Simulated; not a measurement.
**Te³⁺ in [Kr] 4d10 5s2 5p1: an all-electron calculation**

Wanted: eigenvalues, radial structure and energy terms of the tellurium ion Te3+.

Program: a radial shooting solver on a logarithmic mesh, Libxc functionals. Level of theory: Dirac Kohn-Sham, PBE, spin-unpolarised, spherical densities, finite nucleus; open shells fill j = l - 1/2 first. These are calculated values, not measurements, unless marked.

**The experiment to reproduce.**

NIST reports: ionisation energy of Te³⁺ 37.4155 eV.

How close the calculation comes is told below.

**1. The atom as given**

```
element            : tellurium (Z = 52)
charge             : +3
electrons          : 49
configuration      : [Kr] 4d10 5s2 5p1
nuclear rms radius : 4.7423 fm
```

In the logs a row gives level, spin channel, occupation and eigenvalue; Etot, Ekin, Encl (electron-nucleus), Eh (Hartree) and Exc are energies, all in hartree; err is the last residual, it the number of iterations.

**2. The calculation**

Settings of this run:

```text
Z 52
configuration [Kr] 4d10 5s2 5p1 6s0 4f0
relativity Dirac
functional pbe,pbe
spin unpolarised
j_filling energy
nucleus finite rms 4.7423 fm
c 137.035999084
```

On the command line:

```
$ python run_ks.py task.json out
```

The same process makes all the runs of this session.

Standard output:

```text
1s1/2   1   2.0000       -1162.59343585
2s1/2   1   2.0000        -179.19259032
2p1/2   1   2.0000        -167.96661269
2p3/2   1   4.0000        -157.87909197
3s1/2   1   2.0000         -36.57119429
3p1/2   1   2.0000         -31.95449803
3p3/2   1   4.0000         -30.07422849
3d3/2   1   4.0000         -21.93012080
3d5/2   1   6.0000         -21.53693801
4s1/2   1   2.0000          -7.16314254
4p1/2   1   2.0000          -5.57579215
4p3/2   1   4.0000          -5.21835766
4d3/2   1   4.0000          -2.68273165
4d5/2   1   6.0000          -2.62829972
5s1/2   1   2.0000          -1.56389850
5p1/2   1   1.0000          -1.18850897
5p3/2   1   0.0000          -1.14372253
6s1/2   1   0.0000          -0.60944015
4f5/2   1   0.0000          -0.43011191
4f7/2   1   0.0000          -0.42954840
Etot -6794.61619589189
Ekin 7185.480962524407
Encl -16450.52973415119
Eh 2645.5974298231
Exc -175.16485408820597
err 4.897027309330828e-09
it 14
```

Residual by iteration: 1.0e+01, 5.2e+00, 4.5e-01, 3.5e-01, 3.2e-02, 6.1e-03, 3.9e-04, 2.3e-04, 2.7e-06, 7.3e-07, 8.4e-07, 2.6e-07, 4.9e-09, 4.9e-09.

**3. Shells**

From the orbitals of this run (lengths in bohr):

```
level  occupation  energy (eV)      <r>  outermost maximum (interpolated)  90 % within  nodes
1s1/2           2       -31636  0.02781                            0.0179       0.0500      0
2s1/2           2      -4876.1   0.1194                             0.101        0.185      1
2p1/2           2      -4570.6   0.1008                            0.0779        0.165      0
2p3/2           4      -4296.1   0.1064                            0.0826        0.173      0
3s1/2           2      -995.15   0.3218                             0.293        0.473      2
3p1/2           2      -869.53   0.3122                             0.279        0.470      1
3p3/2           4      -818.36   0.3236                             0.290        0.486      1
3d3/2           4      -596.75   0.2946                             0.236        0.464      0
3d5/2           6      -586.05   0.2983                             0.239        0.469      0
4s1/2           2      -194.92   0.7643                             0.701         1.10      3
4p1/2           2      -151.73   0.8009                             0.722         1.17      2
4p3/2           4      -142.00   0.8294                             0.746         1.21      2
4d3/2           4      -73.001   0.9580                             0.805         1.46      1
4d5/2           6      -71.520   0.9696                             0.814         1.48      1
5s1/2           2      -42.556    1.922                              1.73         2.76      4
5p1/2           1      -32.341    2.185                              1.94         3.17      3
5p3/2           0      -31.122    2.255                              2.01         3.26      3
6s1/2           0      -16.584    4.069                              3.91         5.71      5
4f5/2           0      -11.704    3.143                              2.69         5.11      0
4f7/2           0      -11.689    3.153                              2.70         5.12      0
```

The radial density on a logarithmic grid:

```
r (bohr)  4πr²ρ (e/bohr)
 0.00131           2.913
 0.00205           6.181
 0.00320           12.55
 0.00505           24.08
 0.00791           41.03
  0.0125           59.74
  0.0195           68.36
  0.0308           61.68
  0.0482           63.15
  0.0755           84.51
   0.119           73.99
   0.186           63.37
   0.294           66.66
   0.460           25.90
   0.727           26.67
    1.14           12.99
    1.78           3.469
    2.81          0.7307
    4.40         0.02781
```

Radial Coulomb (F) and exchange (G) integrals, eV:

```
integral        shells   value
      F0  5p1/2, 5p1/2  11.209
      F2  5p1/2, 5p1/2   6.099
      F0  5p1/2, 5s1/2  11.880
      G1  5p1/2, 5s1/2   8.080
      F0  5p1/2, 4d5/2  13.870
      F2  5p1/2, 4d5/2   4.127
      G1  5p1/2, 4d5/2   1.428
      G3  5p1/2, 4d5/2   1.293
      F0  5p1/2, 4d3/2  13.891
      F2  5p1/2, 4d3/2   4.080
```

X-ray form factor f at sin θ/λ (1/Å): 0.05: 48.41, 0.15: 44.43, 0.25: 38.95, 0.4: 31.45, 0.6: 24.22, 1: 16.99, 1.5: 11.73.

**4. What came out**

| quantity | value |
| --- | --- |
| total energy | -6794.61620 hartree |
| exchange-correlation share of it | 2.58 % |
| −T/E | 1.0575 |
| highest occupied level | 5p1/2, -32.341 eV |
| most extended occupied level | 5p1/2, <r> = 2.18 bohr |
| radius at density 0.001 e/bohr³ | 3.59 bohr |
| maxima of the radial density | 4 |
| ionisation energy, NIST | 37.416 (exp.) eV |

**Reading.** The radial density shows 4 maxima for 5 occupied principal shells; where shells overlap, one shows as a shoulder or not at all. Relativity lifts −T/E to 1.058. Minus the highest eigenvalue, 32.341 eV, is 86 % of the tabulated ionisation energy (37.416 eV); the potential of a semilocal functional falls off too fast, so its top eigenvalue is too shallow. Spin polarisation and multiplet splitting are left out.

Time and hardware: the run behind this took 0.12 s of wall time on one thread (processor not recorded).
